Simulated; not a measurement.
**BaO: response to strain**

BaO is deformed so: equal xx and yy strain of +2 %. What stress and forces result, by LAPW, PAW and all-electron datasets made for the crystal?

Program: an electronic-structure code. Level of theory: DFT LDA, scalar-relativistic. These are calculated values, not measurements.

### Step 1. The system as given

It takes space group Fm-3m (No. 225, cubic). Conventional cell: a = 5.500 Å, b = 5.500 Å, c = 5.500 Å, α = 90.00°, β = 90.00°, γ = 90.00°. Ba (site symmetry m-3m) has 6 O at 2.75 Å as nearest neighbours. Around O (site symmetry m-3m) lie 6 Ba at 2.75 Å.

Structure file:

```cif
data_structure
_symmetry_space_group_name_H-M 'P 1'
_symmetry_Int_Tables_number 1
_cell_length_a 3.8891
_cell_length_b 3.8891
_cell_length_c 3.8891
_cell_angle_alpha 60.000
_cell_angle_beta 60.000
_cell_angle_gamma 60.000
_cell_volume 41.59
loop_
_atom_site_label
_atom_site_type_symbol
_atom_site_fract_x
_atom_site_fract_y
_atom_site_fract_z
_atom_site_occupancy
Ba1 Ba 0.00000 0.00000 0.00000 1
O1 O 0.50000 0.50000 0.50000 1
```

Atoms are numbered in the order of the input: Ba1, O2.

### Step 2. After the deformation

Space group Fm-3m before, I4/mmm after.

### Step 3. Full-potential LAPW

Input file input.yaml:

```yaml
crystal:
  lattice:
    - [0.0, 2.805, 2.75]
    - [2.805, 0.0, 2.75]
    - [2.805, 2.805, 0.0]
  atoms:
    - { symbol: Ba, position: [0.0, 0.0, 0.0] }
    - { symbol: O, position: [0.5, 0.5, 0.5] }
kpoints:
  mp_grid: { grid: [9, 9, 9] }
  band_path:
    path:
      - [0.0, 0.0, 0.0]
      - [0.0, 0.5, 0.5]
      - [0.25, 0.75, 0.5]
      - [0.0, 0.5, 0.0]
      - [0.0, 0.0, 0.0]
      - [0.5, 0.5, 0.0]
      - [0.38005, 0.61995, 0.0]
      - [-0.38005, 0.38005, 0.0]
      - [0.0, 0.0, 0.0]
    npoints: 5
scf:
  occupations: { method: fermi_dirac, width: 0.02 }
hamiltonian:
  xc: lda
  pseudopotentials: { kind: all_electron, lapw: { basis_error: 0.001 } }
output:
  forces: true
  stress: true
  eigenvalues: true
```

Launch:

```console
$ dft run input.yaml --threads 1 --pin off --max-ram 3072MiB --backend cpu --events-out ev --progress --plain --runs-dir out
```

The log of the run, cut to the lines that bear on the results:

```text
LAPW: plane waves up to 7.190 Å⁻¹, error target 1.0e-3 eV per atom; small_component_spin mean_spin; O in spheres of 1.297 Å, 6 of its electrons in bands, Dirac shells []; Ba in spheres of 1.453 Å, 28 of its electrons in bands, Dirac shells []
[...]
Pseudopotentials: kind: all_electron
Pseudopotential: Ba, LAPW, valence charge 28, Koelling and Harmon's equation, gaussian nucleus
Pseudopotential: O, LAPW, valence charge 6, Koelling and Harmon's equation, gaussian nucleus
Functional definition: SPW92
[...]
Crystal: 2 atoms, lattice volume = 43.274 Å³
Basis set: ecut = 196.94565929650946 eV, 275 PW (Γ), FFT grids on a1, a2, −a2+a3, exchange–correlation at level 2
Bands: 21, of which v1, the nominal top of the filled ones, is band 17 counted from 1 (16 counted from 0)
Symmetry: 16 space group operations
Space group: I4/mmm (ITA 139), of the structure as read, at distance tolerance 3.5e-5 Å
k-points: 75 of 729
[...]
SCF iter   1: F=—  HF=-223243.914779 eV  |F-HF|=—  |Δ(HF+E_count)|=         —  Δρ=6.23e-2  dr2=3.03e0  ethr=8.91e-3  ⟨swp⟩=2.0  Hψ=10687  notcnv=0
[...]
the basis was enlarged: its passes take 104.7 KiB over the memory plan, 1 of 1 planned eigensolver slots
[...]
SCF iter   9: F=-223241.461692 eV  HF=-223241.461692 eV  |F-HF|=7.57e-10  |Δ(HF+E_count)|=   6.50e-7  Δρ=5.34e-7  dr2=1.68e-10  ethr=4.64e-9  ⟨swp⟩=3.0  Hψ=5197  notcnv=0
[...]
NSCF: frozen V_eff on 41 k-points
SCF converged after 9 iterations
Free energy (F): -223241.461692 eV
[...]
E sigma→0 (E₀):  -223241.461692 eV
Fermi energy:    11.656550 eV
[...]
--- Forces (eV/Å), atoms counted from 1 ---
  atom   1  Ba    -0.00000000    -0.00000000     0.00000000
  atom   2  O      0.00000000     0.00000000    -0.00000000
[...]
--- Stress (GPa, compression-positive) ---
       -5.809427       0.000000       0.000000
        0.000000      -5.809427       0.000000
        0.000000       0.000000      -4.592017
  P = ⅓ Tr σ = -5.4036 GPa (-54.036 kbar)
--- Band table (eV; the first three rows and the last of 75) ---
  k-point 0: bands = ["-223.9192", "-161.3052", "-161.3052", "-161.2994", "-70.4461", "-70.4419", "-70.4419", "-70.4359", "-70.4294", "-15.1009", "-4.0136", "0.4148", "0.4156", "0.4156", "10.1961", "10.1961", "10.2869", "13.9135", "15.2877", "15.2877", "15.4291"]
[...]
```

Run time: 15 s. Hardware: 1 thread of Arm Neoverse V2, shared host; peak memory 0.33 GiB.

Result: pressure -5.40 GPa; gap 1.84 eV, direct at M.

### Step 4. PAW on the default files

Input file input.yaml:

```yaml
crystal:
  lattice:
    - [0.0, 2.805, 2.75]
    - [2.805, 0.0, 2.75]
    - [2.805, 2.805, 0.0]
  atoms:
    - { symbol: Ba, position: [0.0, 0.0, 0.0] }
    - { symbol: O, position: [0.5, 0.5, 0.5] }
kpoints:
  mp_grid: { grid: [9, 9, 9] }
scf:
  occupations: { method: fermi_dirac, width: 0.02 }
hamiltonian:
  xc: lda
  pseudopotentials: { kind: paw }
output:
  forces: true
  stress: true
  eigenvalues: true
  efg: { contact_densities: true }
```

Launch:

```console
$ dft run input.yaml --threads 1 --pin off --max-ram 3072MiB --backend cpu --events-out ev --progress --plain --runs-dir out
```

The log of the run, cut to the lines that bear on the results:

```text
Ba: output.efg is read without spin–orbit coupling, which moves field gradients at and beside such atoms by some per cent and up to a factor of two; PAW files take it under magnetization.noncollinear and magnetization.spin_orbit
[...]
Pseudopotentials: kind: paw
Pseudopotential: Ba, paw, valence charge 10, recommended cutoff 420 eV (normal)
Pseudopotential: O, paw, valence charge 6, recommended cutoff 420 eV (normal)
[... 1 set-up line as earlier in the session ...]
[...]
Crystal: 2 atoms, lattice volume = 43.274 Å³
Basis set: ecut = 420 eV, 869 PW (Γ)
Bands: 12, of which v1, the nominal top of the filled ones, is band 8 counted from 1 (7 counted from 0)
[... 2 set-up lines as earlier in the session ...]
k-points: 75 of 729
[...]
Fermi energy:    8.958120 eV
[...]
--- Forces (eV/Å), atoms counted from 1 ---
  atom   1  Ba     0.00000000     0.00000000     0.00000000
  atom   2  O      0.00000000     0.00000000    -0.00000000
[...]
--- Stress (GPa, compression-positive) ---
       -5.825213       0.000000       0.000000
        0.000000      -5.825213       0.000000
        0.000000      -0.000000      -4.610916
  P = ⅓ Tr σ = -5.4204 GPa (-54.204 kbar)
--- PAW observables at the nuclei: V_zz in 10²¹ V/m², potentials from the cell's mean, atoms counted from 1 ---
  atom   1  Ba V_zz =    -2.939076   η = 0.0000   by run symmetry: allowed
            electrostatic potential = -9625.791868 V   contact ρ = 2057498.292968 e/Å³
  atom   2  O  V_zz =    -0.733345   η = 0.0000   by run symmetry: allowed
            electrostatic potential = -626.774054 V   contact ρ = 2126.188937 e/Å³
--- Band table (eV; the first three rows and the last of 75) ---
  k-point 0: bands = ["-17.8006", "-6.7133", "-2.2841", "-2.2836", "-2.2836", "7.4969", "7.4969", "7.5873", "11.2135", "12.5898", "12.5898", "12.7311"]
[...]
```

Wall time 4.2 s (1 thread of Arm Neoverse V2, shared host); peak memory 0.37 GiB.

In short: pressure -5.42 GPa; gap on the k mesh 1.92 eV (an odd mesh misses the zone boundary); Vzz Ba1 -2.94 (η = 0.00), O2 -0.73 (η = 0.00) (10²¹ V/m²).

### Step 5. Datasets made for this crystal

Edit input.yaml of step 4 so:

```diff
@@ -14,3 +14,3 @@
   xc: lda
-  pseudopotentials: { kind: paw }
+  pseudopotentials: { kind: all_electron, datasets: crystal }
 output:
```

Launch:

```console
$ dft run input.yaml --threads 1 --pin off --max-ram 3072MiB --backend cpu --events-out ev --progress --plain --runs-dir out
```

The log of the run, cut to the lines that bear on the results:

```text
[...]
Ba: output.efg is read without spin–orbit coupling, which moves field gradients at and beside such atoms by some per cent and up to a factor of two; PAW files take it under magnetization.noncollinear and magnetization.spin_orbit
[...]
[... 1 set-up line as earlier in the session ...]
Pseudopotential: Ba, paw, valence charge 10, recommended cutoff 300 eV (normal), Koelling and Harmon's equation, gaussian nucleus
Pseudopotential: O, paw, valence charge 6, recommended cutoff 300 eV (normal), Koelling and Harmon's equation, gaussian nucleus
[... 1 set-up line as earlier in the session ...]
[...]
Crystal: 2 atoms, lattice volume = 43.274 Å³
Basis set: ecut = 300 eV, 531 PW (Γ)
Bands: 12, of which v1, the nominal top of the filled ones, is band 8 counted from 1 (7 counted from 0)
[... 2 set-up lines as earlier in the session ...]
[...]
--- Forces (eV/Å), atoms counted from 1 ---
  atom   1  Ba    -0.00000000     0.00000000     0.00000000
  atom   2  O      0.00000000     0.00000000     0.00000000
[...]
--- Stress (GPa, compression-positive) ---
       -5.812308       0.000000       0.000000
        0.000000      -5.812308       0.000000
        0.000000       0.000000      -4.595616
  P = ⅓ Tr σ = -5.4067 GPa (-54.067 kbar)
--- PAW observables at the nuclei: V_zz in 10²¹ V/m², potentials from the cell's mean, atoms counted from 1 ---
  atom   1  Ba V_zz =    -2.979397   η = 0.0000   by run symmetry: allowed
            electrostatic potential = -9620.781600 V   contact ρ = 2057083.889286 e/Å³
  atom   2  O  V_zz =    -0.730337   η = 0.0000   by run symmetry: allowed
            electrostatic potential = -624.779515 V   contact ρ = 2126.707414 e/Å³
--- Band table (eV; the first three rows and the last of 75) ---
  k-point 0: bands = ["-15.1008", "-4.0135", "0.4149", "0.4157", "0.4157", "10.1962", "10.1962", "10.2868", "13.9135", "15.2877"]
[...]
```

It took 11 s on 1 thread of Arm Neoverse V2, shared host; peak memory 0.52 GiB.

In short: pressure -5.41 GPa; gap on the k mesh 1.92 eV (an odd mesh misses the zone boundary); Vzz Ba1 -2.98 (η = 0.00), O2 -0.73 (η = 0.00) (10²¹ V/m²).

### Step 6. Stress and forces compared

Stress (GPa, compression positive):

| method | xx | yy | zz | yz | xz | xy |
| --- | --- | --- | --- | --- | --- | --- |
| LAPW | -5.81 | -5.81 | -4.59 | 0.00 | 0.00 | 0.00 |
| PAW | -5.83 | -5.83 | -4.61 | 0.00 | 0.00 | 0.00 |
| crystal datasets | -5.81 | -5.81 | -4.60 | 0.00 | 0.00 | 0.00 |

| method | pressure (GPa) | gap on the k mesh (eV) | Vzz Ba1 (10²¹ V/m²) | Vzz O2 (10²¹ V/m²) | SCF cycles, all passes |
| --- | --- | --- | --- | --- | --- |
| LAPW | -5.40 | 1.92 | – | – | 9 |
| PAW | -5.42 | 1.92 | -2.94 | -0.73 | 6 |
| crystal datasets | -5.41 | 1.92 | -2.98 | -0.73 | 10 |

### Step 7. What came out

```
                                 quantity                                              value
                                 pressure  LAPW -5.40, PAW -5.42, crystal datasets -5.41 GPa
largest shear or deviatoric stress (LAPW)                                           0.81 GPa
```

What this shows: The largest part of the stress beyond the pressure is 0.81 GPa in size, in the zz component; the atoms are carried along and not relaxed. No run of the undeformed cell stands beside it, so the pressure holds what the given cell had before the change. PAW: stress within 0.02 GPa of LAPW. Crystal datasets: stress within 0.01 GPa of LAPW. Spin-orbit coupling is left out, though the cell holds Ba; in elements this heavy it can shift bands and gaps by tenths of an eV.

The gaps are Kohn-Sham values of a semilocal functional, not quasiparticle or optical gaps. Such gaps usually fall short of the measured ones.
